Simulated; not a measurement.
**LaMnSbO (P4/nmm): electronic structure**

What is the electronic structure of LaMnSbO (P4/nmm) at the cell found before?

Computed with an electronic-structure code (DFT PBE, scalar-relativistic, plane waves, PAW, unless a step's input says otherwise).

**Measured values to compare with.**

“Structural and 121Sb M\"ossbauer Spectroscopic Investigations of the Antimonide Oxides REMnSbO (RE = La, Ce, Pr, Nd, Sm, Gd, Tb) and REZnSbO (RE = La, Ce, Pr)”, 2008, arxiv:0804.1855 reports, for a bulk crystal of LaMnSbO at 300 K: lattice constant a 4.2395 Å.

How close the calculation comes is told below.

## (1) The system as given

Symmetry: P4/nmm, No. 129, tetragonal system. Conventional cell: a = 4.214 Å, b = 4.214 Å, c = 9.601 Å, α = 90.00°, β = 90.00°, γ = 90.00°. Around La (site symmetry 4mm) lie 4 O at 2.41 Å. Mn (site symmetry -4m2) is surrounded by 4 Sb at 2.69 Å and 4 Mn at 2.98 Å. Around Sb (site symmetry 4mm) lie 4 Mn at 2.69 Å. O (site symmetry -4m2) is surrounded by 4 La at 2.41 Å.

Coordinates:

```cif
data_structure
_symmetry_space_group_name_H-M 'P 1'
_symmetry_Int_Tables_number 1
_cell_length_a 4.2137
_cell_length_b 4.2137
_cell_length_c 9.6008
_cell_angle_alpha 90.000
_cell_angle_beta 90.000
_cell_angle_gamma 90.000
_cell_volume 170.47
loop_
_atom_site_label
_atom_site_type_symbol
_atom_site_fract_x
_atom_site_fract_y
_atom_site_fract_z
_atom_site_occupancy
La1 La 0.00000 0.50000 0.87869 1
La2 La 0.50000 0.00000 0.12131 1
Mn1 Mn 0.00000 0.00000 0.50000 1
Mn2 Mn 0.50000 0.50000 0.50000 1
Sb1 Sb 0.50000 0.00000 0.67453 1
Sb2 Sb 0.00000 0.50000 0.32547 1
O1 O 0.50000 0.50000 0.00000 1
O2 O 0.00000 0.00000 0.00000 1
```

The moments start at Mn 3.97, -3.97 μB.

## (2) Bands and density of states at the final cell

The input, input.yaml:

```yaml
crystal:
  lattice:
    - [4.213728301, 0.0, 0.0]
    - [0.0, 4.213728301, 0.0]
    - [0.0, 0.0, 9.600821161]
  atoms:
    - { symbol: La, position: [0.0, 0.5, 0.8786864486] }
    - { symbol: La, position: [0.5, 0.0, 0.1213135514] }
    - { symbol: Mn, position: [0.0, 0.0, 0.5], spin: 3.97 }
    - { symbol: Mn, position: [0.5, 0.5, 0.5], spin: -3.97 }
    - { symbol: Sb, position: [0.5, 0.0, 0.6745311463] }
    - { symbol: Sb, position: [0.0, 0.5, 0.3254688537] }
    - { symbol: O, position: [0.5, 0.5, 0.0] }
    - { symbol: O, position: [0.0, 0.0, 0.0] }
basis:
  ecutwfc: 420
  ecutrho_ratio: 4
kpoints:
  mp_grid: { grid: [8, 8, 4] }
  band_path:
    path:
      - [[0.0, 0.0, 0.0], [0.0, 0.5, 0.0], [0.5, 0.5, 0.0], [0.0, 0.0, 0.0], [0.0, 0.0, 0.5], [0.0, 0.5, 0.5], [0.5, 0.5, 0.5], [0.0, 0.0, 0.5]]
      - [[0.0, 0.5, 0.0], [0.0, 0.5, 0.5]]
      - [[0.5, 0.5, 0.0], [0.5, 0.5, 0.5]]
    npoints: 14
hamiltonian:
  xc: pbe
scf:
  occupations: { method: gaussian, width: 0.05 }
  lower_state_search: "off"
  n_extra_bands: 36
output:
  forces: true
  stress: true
  eigenvalues: true
  populations: true
  hubbard: { sites: [{ species: La, l: f }] }
  dos: { projected: true, de: 0.02, nscf_kmesh: { grid: [12, 12, 6] } }
  bader: true
magnetization:
  spin_polarized: true
checkpoint:
  read: start.run
  write: ck
  compress: false
  write_wavefunctions: false
  write_every: 100000
```

It reads its starting density from start.run, saved by an earlier run on this cell.

Run with:

```bash
$ dft run input.yaml --threads 4 --pin off --max-ram 10240MiB --backend cpu --events-out ev --progress --plain --runs-dir out
```

The log of the run:

```text
Warning: checkpoint.read: spin seed differs: saved de1a2383c3c8…, current ab480b25f91f…; the loaded state replaces the seed-built initial guess (but the starting_ns of a DFT+U solve that opens without the state's occupation matrices), so the run may converge into the producing seed's basin, or, where the symmetry group that follows from this deck's starting moments and starting_ns does not hold the saved magnetisation, lose that magnetisation at its first build. Where atoms have moved since the state was saved, this difference can also decide whether moments are moved with them. A self-consistent run of this deck without the state starts from its starting moments and, under a DFT+U term, its starting_ns
Warning: RAYON_NUM_THREADS=4 ignored (pool sized by the plan → 4); use --threads N
La: projections on atomic orbitals take those of the free atom [Kr 4d10] 4f0 5s2 5p6 5d1 6s2, of charge +0.00 (hamiltonian.pseudopotentials.projection_atoms); the dataset's partial waves leave at most 1.9e-5 of an orbital's norm unspanned inside its sphere
scf.n_extra_bands = 36 over 47 filled bands (N_el = 94.0): the run solves 83 bands
Engine: dft, x86_64-unknown-linux-gnu
Pseudopotentials: kind: paw
Pseudopotential: La, paw, valence charge 11, recommended cutoff 420 eV (normal), La.paw
Pseudopotential: Mn, paw, valence charge 15, recommended cutoff 420 eV (normal), Mn.paw
Pseudopotential: Sb, paw, valence charge 15, recommended cutoff 420 eV (normal), Sb.paw
Pseudopotential: O, paw, valence charge 6, recommended cutoff 420 eV (normal), O.paw
Functional definition: PBE
  parameter kappa = 0.804
  parameter beta = 0.06672455060314922
  exchange = pbe_x(kappa = kappa, mu = beta*pi^2/3)
  correlation = pbe_c(beta = beta)
Crystal: 8 atoms, lattice volume = 170.467 Å³
Basis set: ecut = 420 eV, 3309 PW (Γ), exchange–correlation on 60×60×144 points (8 copies of the dense FFT grid, shifted against one another)
Bands: 83, of which v1, the nominal top of the filled ones, is band 47 counted from 1 (46 counted from 0)
Symmetry: 8 space group operations
Space group: P-4m2 (ITA 115), of the structure as read, at distance tolerance 5.5e-5 Å
Magnetic group: BNS 129.418 (UNI 1078), of the structure as read, at distance tolerance 5.5e-5 Å
k-points: 45 of 256 (time reversal used)
Non-local potential: La, projectors of the file, l = 0: 3, l = 1: 2, l = 2: 2, l = 3: 3
Non-local potential: Mn, projectors of the file, l = 0: 3, l = 1: 2, l = 2: 3, l = 3: 1
Non-local potential: Sb, projectors of the file, l = 0: 2, l = 1: 2, l = 2: 2, l = 3: 2
Non-local potential: O, projectors of the file, l = 0: 2, l = 1: 2, l = 2: 1
PAW form: soft (Blöchl's): semilocal exchange-correlation on the pseudo side does not see the compensation charge
PAW one-centre angular grid: La, 590 points (default); XC on 64 Gauss nodes
PAW one-centre angular grid: Mn, 590 points (default); XC on 64 Gauss nodes
PAW one-centre angular grid: Sb, 590 points (default); XC on 64 Gauss nodes
PAW one-centre angular grid: O, 110 points (default); XC on 64 Gauss nodes
Initial density: read from a saved state, or passed on in memory by an earlier SCF of this step, an earlier step, the calling program or the single point that the run made first
Stability of the state it starts from, as read at its close in the collinear treatment: not read negative (Ritz values of 1 − χ₀K, real part plus size of imaginary part, from 1.0 to 1.0, by its mixing steps under the symmetry group of the SCF that read it); its run was given moments
Starting moments: Σ|m| = 7.94 μB on 2 of 8 sites; this step starts from the density that it was given
Initial wavefunctions: pseudopotential atomic-orbital guess
Functional: x = pbe(κ = 0.804, μ = 0.2195149727645171), c = pbe(β = 0.06672455060314922)
iter 1 solved again at ethr=7.50e-8 eV; its pass at ethr=3.10e-3 eV (dr2=7.05e-5 eV) is discarded
SCF iter   1: F=—  HF=-34410.438828 eV  |F-HF|=—  |Δ(HF+E_count)|=         —  Δρ=3.23e-7 (↑2.60e-7 ↓3.23e-7)  dr2=4.25e-10  dr2_m=2.54e-11  M=0.000 μB ∫|m|=8.055 μB  β_m=0.30  ethr=7.50e-8  ⟨swp⟩=3.8  Hψ=50947  notcnv=0
eigensolver tolerance schedule: the retry pair's looser diagonalisation over-reported the residual by 165598.55 of it (diagonalisation noise at an unbounded share of the residual, at the tolerance the schedule requests for it); recorded, not acted on — ethr = c·dr2/N_el stays at c = 1.0e-1
preconditioner: auto → Resta (q_TF=auto, 2.471 Å⁻¹)  ε∞=4.5  [insulator: Δε(μ)=0.328 eV  Ē_g=11.168 eV  σ=0.050 eV  W_gap=1.00  n_scr=46 (ndim 8)  ℏωp=20.9 eV  f_vac=0.000  D(μ)=0.00/eV (n_scr^D=0)  ε∞_Penn≈4.5]
spin=Collinear: Resta preconditioning applied to the charge; magnetization (m = ρ↑ − ρ↓) channel mixes plain (no charge-response kernel on spin).
SCF iter   2: F=-34410.438828 eV  HF=-34410.438828 eV  |F-HF|=1.67e-10  |Δ(HF+E_count)|=   9.29e-8  Δρ=1.82e-7 (↑1.63e-7 ↓1.82e-7)  dr2=1.97e-10  dr2_m=1.44e-12  M=-0.000 μB ∫|m|=8.055 μB  ethr=1.00e-12  ⟨swp⟩=7.2  Hψ=28717  notcnv=0
SCF 1 converged in 2 iterations: F = -34410.438828 eV  dr2 = 1.97e-10
NSCF: frozen V_eff on 129 k-points
NSCF: frozen V_eff on 112 k-points
SCF converged after 2 iterations
Magnetization: -0.0000 μB (47.0000 up, 47.0000 down)
Absolute magnetization: 8.0640 μB (∫|ρ↑−ρ↓|, with the PAW one-centre terms)
Spin contamination: 3.9790 ħ² per cell (⟨S²⟩ above its minimum at these occupations)
Per-site moments (μB) at R_I (Å): [(2.02668332571733e-8, 0.9930396917945422), (2.0266833926096956e-8, 0.9930396917945422), (3.6111458433127024, 1.1104338907866684), (-3.61114625045566, 1.1104338907866684), (1.326090731776106e-7, 1.1104338907866684), (1.3260907282988875e-7, 1.1104338907866684), (0.007823036390329555, 0.9930396917945422), (-0.007822999669279433, 0.9930396917945422)]
Free energy (F): -34410.438828 eV
Harris-Foulkes:  -34410.438828 eV  (|F-HF|=1.67e-10)
Internal energy: -34410.438828 eV  (E = F + TS)
E sigma→0 (E₀):  -34410.438828 eV
Entropy (-TS):   -0.000000 eV (-0.000 meV/atom)
Fermi energy:    11.602836 eV
--- Per-component energies (eV) ---
  E_band       = -916.983615
  E_kinetic    = 1754.760363
  E_local      = -10416.239525  (includes V_loc(G=0)·N_el)
  E_nonlocal   = 1512.354692
  E_hartree    = 4502.287084
  E_xc         = -929.432885
  E_vxc        = -965.590915  (∫ρ·V_xc dr)
  E_paw        = -22913.615368  (= ΣΔE_a)
  E_vpaw       = -1806.847192  (= ΣTr[D̂ρ^β])
  E_aug_tail   = 0.004831  (compensation charges beyond the density's cutoff)
  E_ewald      = -7920.558021
  E_smearing   = -0.000000  (= −TS)
  E_closure    = 0.000000  (closes the sum)
  Σ components = -34410.438828   (vs F -34410.438828, Δ=0.00e0)
--- Forces (eV/Å), atoms counted from 1 ---
  atom   1  La     0.00000000     0.00000000    -0.00022810
  atom   2  La    -0.00000000     0.00000000     0.00022810
  atom   3  Mn    -0.00000000     0.00000000     0.00000000
  atom   4  Mn     0.00000000     0.00000000     0.00000000
  atom   5  Sb     0.00000000     0.00000000    -0.00009139
  atom   6  Sb    -0.00000000     0.00000000     0.00009139
  atom   7  O     -0.00000000     0.00000000     0.00000000
  atom   8  O      0.00000000     0.00000000     0.00000000
  max |Σ_I F_I| component: 3.04e-18 eV/Å
--- Stress (GPa, compression-positive) ---
        0.010091       0.000000      -0.000000
        0.000000       0.010091       0.000000
        0.000000       0.000000       0.009778
  P = ⅓ Tr σ = 0.0100 GPa (0.100 kbar)
--- Band table (eV; the first three rows and the last of 90) ---
  k-point 0 ↑: bands = ["-69.6688", "-65.7984", "-38.4711", "-38.3962", "-38.3962", "-34.6369", "-34.6156", "-34.6156", "-21.0874", "-20.8939", "-16.8630", "-16.8605", "-16.8525", "-16.8525", "-16.8424", "-16.8415", "-16.8415", "-16.8413", "-16.8184", "-16.8184", "-7.8642", "-6.7901", "-4.9782", "-4.9782", "-4.5947", "-4.5021", "-4.5021", "-3.4951", "1.2352", "2.1494", "6.3864", "6.8300", "7.0420", "7.0420", "7.2180", "7.9386", "7.9386", "8.0955", "8.4168", "8.4168", "8.7967", "9.2434", "9.9992", "9.9992", "11.1898", "11.4385", "11.4385", "11.9125", "12.1637", "12.7285", "13.2575", "13.3577", "13.5269", "13.6416", "13.6416", "13.8383", "13.8383", "13.8959", "13.9268", "13.9513", "13.9513", "14.0346", "14.0346", "14.0573", "14.1593", "14.2898", "14.2898", "14.3595", "14.8727", "15.1714", "15.7208", "15.7310", "16.0814", "16.5041", "16.5041", "16.8798", "16.9620", "17.6212", "17.6212", "17.9586", "18.8595", "18.9892", "18.9892"]
  k-point 1 ↑: bands = ["-69.6688", "-65.7984", "-38.4711", "-38.3962", "-38.3962", "-34.6369", "-34.6156", "-34.6156", "-21.0874", "-20.8939", "-16.8630", "-16.8605", "-16.8525", "-16.8525", "-16.8424", "-16.8415", "-16.8415", "-16.8413", "-16.8184", "-16.8184", "-7.8641", "-6.7901", "-4.9783", "-4.9783", "-4.5963", "-4.5021", "-4.5021", "-3.4927", "1.2292", "2.1621", "6.1924", "6.8286", "7.0383", "7.0383", "7.5046", "7.9710", "7.9710", "8.0474", "8.3744", "8.3744", "8.7967", "9.3502", "10.0279", "10.0279", "10.9376", "11.4277", "11.4277", "11.9925", "12.1225", "12.7286", "13.0682", "13.4774", "13.5268", "13.5535", "13.5535", "13.8528", "13.8528", "13.8975", "13.9295", "13.9295", "13.9404", "14.0674", "14.1321", "14.1321", "14.2933", "14.2933", "14.3360", "14.3564", "14.7294", "15.1329", "15.6907", "15.7680", "16.0844", "16.4549", "16.4549", "16.8322", "17.2174", "17.7211", "17.7211", "18.0651", "18.5806", "18.9324", "18.9324"]
  k-point 2 ↑: bands = ["-69.6688", "-65.7984", "-38.4711", "-38.3962", "-38.3962", "-34.6369", "-34.6156", "-34.6156", "-21.0874", "-20.8939", "-16.8630", "-16.8605", "-16.8524", "-16.8524", "-16.8424", "-16.8415", "-16.8415", "-16.8413", "-16.8185", "-16.8184", "-7.8640", "-6.7901", "-4.9783", "-4.9783", "-4.5980", "-4.5021", "-4.5021", "-3.4903", "1.2234", "2.1748", "6.0552", "6.8273", "7.0347", "7.0347", "7.8370", "7.8958", "8.0108", "8.0108", "8.3250", "8.3250", "8.7967", "9.5079", "10.0565", "10.0565", "10.6471", "11.4165", "11.4165", "12.0749", "12.0884", "12.7286", "12.9421", "13.4864", "13.4864", "13.5256", "13.5268", "13.8700", "13.8700", "13.8990", "13.9117", "13.9117", "13.9505", "14.1490", "14.1993", "14.1993", "14.2774", "14.2995", "14.2995", "14.3534", "14.8053", "15.0830", "15.6174", "15.8394", "16.0874", "16.4099", "16.4099", "16.7654", "17.7964", "17.8253", "17.8253", "17.9720", "18.0165", "18.8664", "18.8664"]
  k-point 44 ↓: bands = ["-69.6687", "-65.7984", "-38.4709", "-38.3968", "-38.3968", "-34.6367", "-34.6163", "-34.6163", "-20.9258", "-20.9258", "-16.8564", "-16.8528", "-16.8528", "-16.8525", "-16.8453", "-16.8445", "-16.8445", "-16.8415", "-16.8142", "-16.8142", "-8.3522", "-8.3418", "-4.8727", "-4.8727", "-4.7410", "-4.7320", "-2.8629", "-2.8523", "2.5875", "2.5875", "6.7835", "6.7835", "6.9827", "7.0290", "7.7718", "7.7718", "8.2745", "8.2895", "8.4593", "8.7433", "8.8695", "8.8695", "8.8947", "9.4247", "9.5194", "9.5297", "9.5297", "11.7947", "11.7947", "12.5004", "12.5588", "12.9247", "13.6644", "13.6726", "13.7596", "13.7596", "13.8212", "13.8217", "13.9834", "13.9920", "14.0635", "14.0635", "14.1677", "14.1677", "14.2718", "14.2758", "14.4414", "14.6699", "14.7039", "14.7039", "15.1068", "15.1068", "15.5611", "15.7038", "17.8146", "17.8146", "18.3481", "18.3481", "18.8508", "18.9411", "19.1304", "19.4241", "19.7167"]
--- Löwdin populations: 8 sites ---
  site symbol       q [e]    m [muB]
     0     La     10.2788     0.0000
     1     La     10.2788     0.0000
     2     Mn     14.3273     3.8453
     3     Mn     14.3273    -3.8453
     4     Sb     15.6514     0.0000
     5     Sb     15.6514     0.0000
     6      O      6.5170     0.0086
     7      O      6.5170    -0.0086
  spilling = 0.004798 (of n_electrons = 94.000000)
--- Bader charges: 8 sites ---
  site symbol  charge [e]  shift [e]    m [muB]
     0     La      1.9187     0.0003     0.0000
     1     La      1.9187     0.0003     0.0000
     2     Mn      0.4694     0.0010     3.8062
     3     Mn      0.4694     0.0010    -3.8062
     4     Sb     -1.0723     0.0010     0.0000
     5     Sb     -1.0723     0.0010     0.0000
     6      O     -1.3158     0.0003     0.0105
     7      O     -1.3158     0.0003    -0.0105
  estimated error of the sums over rays = 4.1e-4 e
--- Occupation matrices: 2 shells (Löwdin-built; ε = 2.00e-2, provisional) ---
  La0 f_4F: site group C4v (4mm)
  La0 f_4F up     Tr n = 0.1477  λ = 0.013 0.013 0.020 0.023 0.023 0.023 0.033  [7× z3 0.14 E(0.57)]
  La0 f_4F dn     Tr n = 0.1477  λ = 0.013 0.013 0.020 0.023 0.023 0.023 0.033  [7× z3 0.14 E(0.57)]
  La1 f_4F: site group C4v (4mm)
  La1 f_4F up     Tr n = 0.1477  λ = 0.013 0.013 0.020 0.023 0.023 0.023 0.033  [7× z3 0.14 E(0.57)]
  La1 f_4F dn     Tr n = 0.1477  λ = 0.013 0.013 0.020 0.023 0.023 0.023 0.033  [7× z3 0.14 E(0.57)]
  Tr n, λ and their labels are of the run-group-symmetrised matrices; stabiliser: 16 of 32 elements of G0×{1,Θ} (closed), max defect 1.2e-8 at τ = 4.2e-3
```

Wall time 2.4 min (4 threads of Intel Xeon at 2.70GHz, shared host); peak memory 2.3 GiB.

This gives: volume 21.308 Å³/atom, pressure 0.01 GPa, gap on the mesh 0.33 eV, moments in the atoms' spheres Mn 3.61, -3.61 μB.

Band energies at the corners of the path (eV from the valence-band top), the three nearest on each side:

```tsv
point	filled	empty
Γ ↑	-0.25 0.00 0.00	0.47 0.73 1.29
X ↑	-1.11 -0.89 -0.63	0.94 1.05 1.15
M ↑	-2.00 -2.00 -1.92	0.33 0.33 1.02
Z ↑	-0.79 -0.02 -0.02	0.64 0.65 1.29
R ↑	-0.97 -0.92 -0.60	0.91 1.09 1.28
A ↑	-1.92 -1.91 -1.91	0.36 0.36 1.06
Γ ↓	-0.25 0.00 0.00	0.47 0.73 1.29
X ↓	-1.11 -0.89 -0.63	0.94 1.05 1.15
M ↓	-2.00 -2.00 -1.92	0.33 0.33 1.02
Z ↓	-0.79 -0.02 -0.02	0.64 0.65 1.29
R ↓	-0.97 -0.92 -0.60	0.91 1.09 1.28
A ↓	-1.92 -1.91 -1.91	0.36 0.36 1.06
```

Highest filled and lowest empty level along the path:

```tsv
distance (1/Å)	highest filled (eV)	lowest empty (eV)
0.00	0.00	0.47
0.27	-0.10	0.69
0.53	-0.39	0.90
0.80	-0.66	0.93
1.07	-1.03	0.54
1.33	-1.54	0.34
1.64	-1.57	0.33
2.02	-0.82	0.50
2.39	-0.18	0.59
2.62	0.00	0.49
2.73	-0.01	0.57
2.85	-0.02	0.63
3.09	-0.09	0.72
3.35	-0.35	0.83
3.62	-0.60	0.91
3.88	-1.00	0.68
4.15	-1.48	0.41
4.44	-1.79	0.36
4.82	-0.86	0.49
5.19	-0.28	0.70
5.44	-0.63	0.94
5.56	-0.62	0.93
5.68	-0.60	0.91
5.77	-1.92	0.33
5.89	-1.92	0.34
6.00	-1.92	0.35
```

States per cell in windows of 1 eV (zero at the valence-band top), total and by projection:

```tsv
from	to	up	down	La 4f	Mn 3d	O 2p	La 5d	Sb 5p
-7	-6	0.00	0.00	0.00	0.00	0.00	0.00	0.00
-6	-5	0.10	0.10	0.00	0.01	0.09	0.04	0.03
-5	-4	4.55	4.55	0.13	0.39	4.85	1.58	1.23
-4	-3	4.50	4.50	0.22	2.48	3.57	0.50	1.56
-3	-2	3.80	3.80	0.06	4.77	0.48	0.18	1.75
-2	-1	2.61	2.61	0.08	2.23	0.16	0.25	2.17
-1	0	1.44	1.44	0.05	1.41	0.07	0.12	1.09
0	1	1.76	1.76	0.15	2.49	0.04	0.31	0.18
1	2	3.31	3.31	0.91	3.93	0.06	0.70	0.56
2	3	14.48	14.48	24.29	1.07	0.30	2.06	0.54
3	4	3.54	3.54	1.25	0.38	0.34	3.24	0.26
```

Below -7 eV the file holds 3.6 more states, down to its end at -10 eV.

The projection uses the shells of the potentials' files: it has no valence p orbitals on Mn, so such weight is missing from the shares.

Spin moments on the atoms, as numbers (put along z; the direction is arbitrary without spin–orbit coupling):

```tsv
atom	x (μB)	y (μB)	z (μB)
Mn3	0.00	0.00	3.61
Mn4	0.00	0.00	-3.61
```

## (3) Results

| quantity | value |
| --- | --- |
| pressure | 0.01 GPa |
| gap | 0.33 eV on the path, indirect |
| spin moments in spheres | Mn 3.61, -3.61 μB |
| Bader charges | La +1.92; Mn +0.47; Sb -1.07; O -1.32 e |

In words: Only this one magnetic order is considered here. It has an indirect gap of 0.33 eV on the path (valence top at Γ, conduction bottom at M); the top 0.3 eV of the valence band is led by Mn 3d (56 % of the projected weight, then Sb 5p with 36 %), the lowest 0.3 eV of the conduction band by Mn 3d (81 % of the projected weight). Bader charges of up to 1.9 e point to polar bonding. The Bader partition leaves La most positive, at +1.92 e. Against the measured lattice constant a of LaMnSbO, 4.2395 Å (300 K; “Structural and 121Sb M\"ossbauer Spectroscopic Investigations of the Antimonide Oxides REMnSbO (RE = La, Ce, Pr, Nd, Sm, Gd, Tb) and REZnSbO (RE = La, Ce, Pr)”, 2008, arxiv:0804.1855), the calculated 4.214 Å is off by -0.6 %. The calculation is for 0 K without zero-point motion. No dispersion term is included, so distances between weakly bound layers or units are the least certain numbers.
